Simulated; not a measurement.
# MgSc: trial inputs

Aim: change settings of a sound input for MgSc at random, sound and unsound, see how each run ends, and step back from each failure until it runs.

Program: an electronic-structure code. Level of theory: DFT PBE, scalar-relativistic, plane waves, PAW for the reference; the trials change it, as their inputs show. These are calculated values, not measurements.

9 further runs of the same task are left out: 2 that didn't finish, 7 set aside as unsound or not needed.

## Step 1: The structure to begin with

The structure is cubic, space group Pm-3m (No. 221). The conventional cell has a = 3.596 Å, b = 3.596 Å, c = 3.596 Å, α = 90.00°, β = 90.00°, γ = 90.00°. Mg (site symmetry m-3m) has 8 Sc at 3.11 Å as nearest neighbours. Sc (site symmetry m-3m) has 8 Mg at 3.11 Å as nearest neighbours.

As a file:

```xyz
2
Lattice="3.5965 0.0000 0.0000 0.0000 3.5965 0.0000 0.0000 0.0000 3.5965" Properties=species:S:1:pos:R:3 pbc="T T T"
Mg    0.0000    0.0000    0.0000
Sc    1.7982    1.7982    1.7982
```

The structure comes from the Materials Project (structure only); it is used as listed.

## Step 2: The reference input

Input file input.yaml:

```yaml
crystal:
  lattice:
    - [3.59645124, 0.0, 0.0]
    - [0.0, 3.59645124, 0.0]
    - [0.0, 0.0, 3.59645124]
  atoms:
    - { symbol: Mg, position: [0.0, 0.0, 0.0] }
    - { symbol: Sc, position: [0.5, 0.5, 0.5] }
basis:
  ecutwfc: 420
kpoints:
  mp_grid: { grid: [4, 4, 4] }
hamiltonian:
  xc: pbe
scf:
  occupations: { method: gaussian, width: 0.1 }
output:
  forces: true
  stress: true
  eigenvalues: true
```

Its results, from an earlier run: -2029.7988 eV/atom at zero smearing, pressure 0.37 GPa, largest force 0.000 eV/Å, no gap on the mesh, in 6 SCF cycles and 1.7 s.

Settings here are deliberately varied, not converged. Energies are extrapolated to zero smearing. Many trials also carry a cap on SCF cycles, which stays when other changes are undone.

## Step 3: Trial 1

Input file input.yaml:

```yaml
crystal:
  lattice:
    - [3.59645124, 0.0, 0.0]
    - [0.0, 3.59645124, 0.0]
    - [0.0, 0.0, 3.59645124]
  atoms:
    - { symbol: Mg, position: [0.0, 0.0, 0.0] }
    - { symbol: Sc, position: [0.5, 0.5, 0.5] }
total_charge: 0.1
basis: {}
kpoints:
  mp_grid: { grid: [4, 3, 2] }
hamiltonian:
  xc: pbe
scf:
  occupations: { method: gaussian }
  n_extra_bands: 5
  convergence: { dr2_threshold: "1e-3 eV" }
output:
  forces: true
  stress: true
  eigenvalues: true
```

On the command line:

```console
> dft run input.yaml --threads 1 --pin off --max-ram 1331MiB --backend cpu --events-out ev --progress --plain --runs-dir out
```

What it wrote, cut to the lines that bear on the results:

```text
Warning: crystal.symmetry: narrowed to the stabiliser of the k-point mesh — unitary ops 48 → 8; excluded 40 operations that carry a point of the 4×3×2 mesh (shift [0, 0, 0]) off the mesh (the run samples exactly the mesh kpoints.mp_grid names, as under crystal.symmetry.detect: false, and [...]
Warning: scf.convergence.dr2_threshold = 1e-3 eV is looser than this run's default, which is 1e-7 eV or tighter. The error in the forces grows as the threshold's square root, so leave the key out unless less accurate forces are enough
Warning: output.stress: scf.convergence.dr2_threshold = 1e-3 eV is looser than the 2e-10 eV advised for a printed stress (1e-10 eV for each atom of the cell: 2). What an SCF threshold leaves in a stress goes as its square root, and in the free energy as the threshold itself, and one [...]
Warning: RAYON_NUM_THREADS=1 ignored (pool sized by the plan → 1); use --threads N
scf.n_extra_bands = 5 over 11 filled bands (N_el = 20.9): the run solves 16 bands
[...]
Pseudopotentials: kind: paw
Pseudopotential: Mg, paw, valence charge 10, recommended cutoff 420 eV (normal), Mg.paw
Pseudopotential: Sc, paw, valence charge 11, recommended cutoff 420 eV (normal), Sc.paw
Functional definition: PBE
[...]
Crystal: 2 atoms, lattice volume = 46.518 Å³
Basis set: ecut = 420 eV, 925 PW (Γ), exchange–correlation on 50×50×50 points (8 copies of the dense FFT grid, shifted against one another)
Bands: 16, of which v1, the nominal top of the filled ones, is band 10 counted from 1 (9 counted from 0)
Symmetry: 8 space group operations
k-points: 12 of 24
[...]
SCF iter   1: F=—  HF=-4060.640238 eV  |F-HF|=—  |Δ(HF+E_count)|=         —  Δρ=1.06e-2  dr2=4.17e-2  ethr=1.77e-3  ⟨swp⟩=5.0  Hψ=887  notcnv=0
[...]
SCF iter   6: F=-4060.620673 eV  HF=-4060.620673 eV  |F-HF|=1.31e-9  |Δ(HF+E_count)|=   1.83e-7  Δρ=2.84e-6  dr2=3.19e-9  ethr=3.61e-10  ⟨swp⟩=4.5  Hψ=685  notcnv=0
[...]
SCF converged after 6 iterations
Free energy (F): -4060.620673 eV
[...]
E sigma→0 (E₀):  -4060.614649 eV
Entropy (-TS):   -0.012047 eV (-6.023 meV/atom)
Fermi energy:    7.588370 eV
[...]
--- Forces (eV/Å), atoms counted from 1 ---
  atom   1  Mg    -0.00000000     0.00000000     0.00000000
  atom   2  Sc     0.00000000     0.00000000     0.00000000
[...]
--- Stress (GPa, compression-positive) ---
        1.659462       0.000000       0.000000
        0.000000       0.428641       0.000000
        0.000000       0.000000       1.007752
  P = ⅓ Tr σ = 1.0320 GPa (10.320 kbar)
--- Band table (eV; the first three rows and the last of 12) ---
  k-point 0: bands = ["-67.3630", "-42.3117", "-34.1276", "-34.1170", "-34.1047", "-20.8894", "-20.8843", "-20.8821", "1.6688", "7.4608", "7.4637", "9.9088", "9.9105", "9.9218", "12.7969", "12.8043"]
[...]
```

Wall time 2.3 s (1 thread of an x86-64 CPU, shared host); peak memory 0.3 GiB.

The run converges in 6 SCF iterations on 12 irreducible k-points: pressure 1.03 GPa (with the neutralising background of the charged cell), no gap on the mesh. It warns that the SCF threshold is loose for the forces; that the mesh lowers the symmetry; that the typed SCF threshold is loose for the stress.

## Step 4: Trial 2

Changes to input.yaml since step 2:

```diff
@@ -15,3 +15,6 @@
 scf:
-  occupations: { method: gaussian, width: 0.1 }
+  occupations: { method: fermi_dirac, width: "0.02 Ry" }
+  mixing: { beta: 0.88 }
+  algorithm: direct_min
+  max_iter: 76
 output:
@@ -20 +23,2 @@
   eigenvalues: true
+  populations: true
```

On the command line:

```console
> dft run input.yaml --threads 1 --pin off --max-ram 1331MiB --backend cpu --events-out ev --progress --plain --runs-dir out
```

What it wrote, cut to the lines that bear on the results:

```text
Warning: RAYON_NUM_THREADS=1 ignored (pool sized by the plan → 1); use --threads N
band count auto-derived: 16 (N_el = 21.0; filled up to band 11; 15 by the electrons, moments and atoms)
[...]
Pseudopotentials: kind: paw
Pseudopotential: Mg, paw, valence charge 10, recommended cutoff 420 eV (normal), Mg.paw
Pseudopotential: Sc, paw, valence charge 11, recommended cutoff 420 eV (normal), Sc.paw
Functional definition: PBE
[...]
Crystal: 2 atoms, lattice volume = 46.518 Å³
Basis set: ecut = 420 eV, 925 PW (Γ), exchange–correlation on 50×50×50 points (8 copies of the dense FFT grid, shifted against one another)
Bands: 16, of which v1, the nominal top of the filled ones, is band 11 counted from 1 (10 counted from 0)
Symmetry: 48 space group operations
Space group: Pm-3m (ITA 221), of the structure as read, at distance tolerance 3.6e-5 Å
k-points: 10 of 64
[...]
Free energy (F): -4059.907471 eV
[...]
E sigma→0 (E₀):  -4059.638859 eV
Entropy (-TS):   -0.537224 eV (-268.612 meV/atom)
Fermi energy:    7.666132 eV
[...]
--- Forces (eV/Å), atoms counted from 1 ---
  atom   1  Mg     0.00000000     0.00000000     0.00000000
  atom   2  Sc     0.00000000     0.00000000     0.00000000
[...]
--- Stress (GPa, compression-positive) ---
        0.671200       0.000000       0.000000
        0.000000       0.671200       0.000000
        0.000000       0.000000       0.671200
  P = ⅓ Tr σ = 0.6712 GPa (6.712 kbar)
--- Band table (eV; the first three rows and the last of 10) ---
  k-point 0: bands = ["-67.5211", "-42.0301", "-34.2731", "-34.2731", "-34.2731", "-20.6197", "-20.6197", "-20.6197", "1.6169", "7.5538", "7.5538", "10.1105", "10.1105", "10.1105", "12.7512", "12.7512"]
[...]
--- Löwdin populations: 2 sites ---
  site symbol       q [e]
     0     Mg      9.1262
     1     Sc     11.2194
  spilling = 0.031163 (of n_electrons = 21.000000)
```

It took 4.3 s on 1 thread of an x86-64 CPU, shared host; peak memory 0.3 GiB.

The run converges in 4 SCF iterations on 10 irreducible k-points: energy 20.6 meV per atom below the reference, pressure 0.67 GPa, no gap on the mesh.

## Step 5: Trial 3

Changes to input.yaml since step 2:

```diff
@@ -8,2 +8,3 @@
     - { symbol: Sc, position: [0.5, 0.5, 0.5] }
+total_charge: -0.1
 basis:
@@ -13,5 +14,7 @@
 hamiltonian:
-  xc: pbe
+  xc: lda
 scf:
   occupations: { method: gaussian, width: 0.1 }
+  eigensolver: { kind: lobpcg }
+  max_iter: 81
 output:
```

On the command line:

```console
> dft run input.yaml --threads 1 --pin off --max-ram 1331MiB --backend cpu --events-out ev --progress --plain --runs-dir out
```

What it wrote:

```text
Error: YAML parse error: error: line 18 column 24: unknown variant `lobpcg`, expected one of auto, dense, davidson, support_functions
  --> <input>:18:24
   |
16 | scf:
17 |   occupations: { method: gaussian, width: 0.1 }
18 |   eigensolver: { kind: lobpcg }
   |                        ^ unknown variant `lobpcg`, expected one of auto, dense, davidson, support_functions
19 |   max_iter: 81
20 | output:
   |
```

It took 0.02 s on 1 thread, shared host; peak memory 0.05 GiB.

The program refuses the input.

## Step 6: Trial 3, with the solver set back

Changes to input.yaml since step 5:

```diff
@@ -17,3 +17,2 @@
   occupations: { method: gaussian, width: 0.1 }
-  eigensolver: { kind: lobpcg }
   max_iter: 81
```

On the command line:

```console
> dft run input.yaml --threads 1 --pin off --max-ram 1331MiB --backend cpu --events-out ev --progress --plain --runs-dir out
```

What it wrote, cut to the lines that bear on the results:

```text
[...]
SCF converged after 6 iterations
Free energy (F): -3989.829511 eV
[...]
E sigma→0 (E₀):  -3989.817833 eV
Entropy (-TS):   -0.023355 eV (-11.677 meV/atom)
Fermi energy:    7.267634 eV
[...]
--- Forces (eV/Å), atoms counted from 1 ---
  atom   1  Mg    -0.00000000    -0.00000000    -0.00000000
  atom   2  Sc     0.00000000    -0.00000000     0.00000000
[...]
--- Stress (GPa, compression-positive) ---
       -4.828891      -0.000000       0.000000
        0.000000      -4.828891       0.000000
        0.000000       0.000000      -4.828891
  P = ⅓ Tr σ = -4.8289 GPa (-48.289 kbar)
--- Band table (eV; the first three rows and the last of 10) ---
  k-point 0: bands = ["-67.1026", "-41.8823", "-34.5274", "-34.5274", "-34.5274", "-20.7447", "-20.7447", "-20.7447", "1.3604", "7.2157", "7.2157", "9.7053", "9.7053", "9.7053", "12.4458"]
[...]
```

It took 1.2 s on 1 thread of an x86-64 CPU, shared host; peak memory 0.29 GiB.

The run converges in 6 SCF iterations on 10 irreducible k-points: pressure -4.83 GPa (with the neutralising background of the charged cell), no gap on the mesh.

## Step 7: Trial 4

Input file input.yaml:

```yaml
crystal:
  lattice:
    - [3.59645124, 0.0, 0.0]
    - [0.0, 3.59645124, 0.0]
    - [0.0, 0.0, 3.59645124]
  atoms:
    - { symbol: Mg, position: [0.0, 0.0, 0.0] }
    - { symbol: Sc, position: [0.5, 0.5, 0.639025936] }
basis:
  ecutwfc: "19 Ha"
kpoints:
  mp_grid: { grid: [4, 4, 4] }
  band_path: { path: [[0, 0, 0], [0.5, 0, 0], [0.5, 0.5, 0.5]], npoints: 4 }
hamiltonian:
  xc: pbe
scf:
  occupations: { method: cold, width: 0.097 }
output:
  forces: true
  stress: true
  eigenvalues: true
```

On the command line:

```console
> dft run input.yaml --threads 1 --pin off --max-ram 1331MiB --backend cpu --events-out ev --progress --plain --runs-dir out
```

What it wrote, cut to the lines that bear on the results:

```text
Warning: RAYON_NUM_THREADS=1 ignored (pool sized by the plan → 1); use --threads N
[...]
Pseudopotentials: kind: paw
Pseudopotential: Mg, paw, valence charge 10, recommended cutoff 420 eV (normal), Mg.paw
Pseudopotential: Sc, paw, valence charge 11, recommended cutoff 420 eV (normal), Sc.paw
Functional definition: PBE
[...]
Crystal: 2 atoms, lattice volume = 46.518 Å³
Basis set: ecut = 517.016338673772 eV, 1237 PW (Γ), exchange–correlation on 54×54×54 points (8 copies of the dense FFT grid, shifted against one another)
Bands: 15, of which v1, the nominal top of the filled ones, is band 11 counted from 1 (10 counted from 0)
Symmetry: 8 space group operations
Space group: P4mm (ITA 99), of the structure as read, at distance tolerance 3.6e-5 Å
k-points: 18 of 64 (time reversal used)
[...]
Free energy (F): -4059.141994 eV
[...]
E sigma→0 (E₀):  -4059.141951 eV
Entropy (-TS):   -0.000131 eV (-0.066 meV/atom)
Fermi energy:    7.505102 eV
Step filling:    the computed levels leave a gap of 0.0633 eV = 0.7 smearing widths at the electron count; against every level under it full and every level over it empty, smearing changes F+E_penalty+E_count by +0.806 meV and its σ→0 estimate by +0.850 meV
[...]
--- Forces (eV/Å), atoms counted from 1 ---
  atom   1  Mg    -0.00000000     0.00000000     1.73989481
  atom   2  Sc     0.00000000     0.00000000    -1.73988617
[...]
--- Stress (GPa, compression-positive) ---
        5.192931       0.000000       0.000000
        0.000000       5.192931       0.000000
        0.000000       0.000000      -0.227891
  P = ⅓ Tr σ = 3.3860 GPa (33.860 kbar)
--- Band table (eV; the first three rows and the last of 18) ---
  k-point 0: bands = ["-67.5252", "-42.1546", "-34.2817", "-34.2817", "-34.2718", "-20.7610", "-20.7393", "-20.7393", "1.6357", "7.3704", "7.4241", "9.9016", "9.9754", "9.9754", "12.8232"]
[...]
```

Wall time 4 s (1 thread of an x86-64 CPU, shared host); peak memory 0.32 GiB.

The run converges in 6 SCF iterations on 18 irreducible k-points: energy 228 meV per atom above the reference, pressure 3.39 GPa, largest force 1.740 eV/Å, no gap on the mesh.

[end of part 1 of 2]
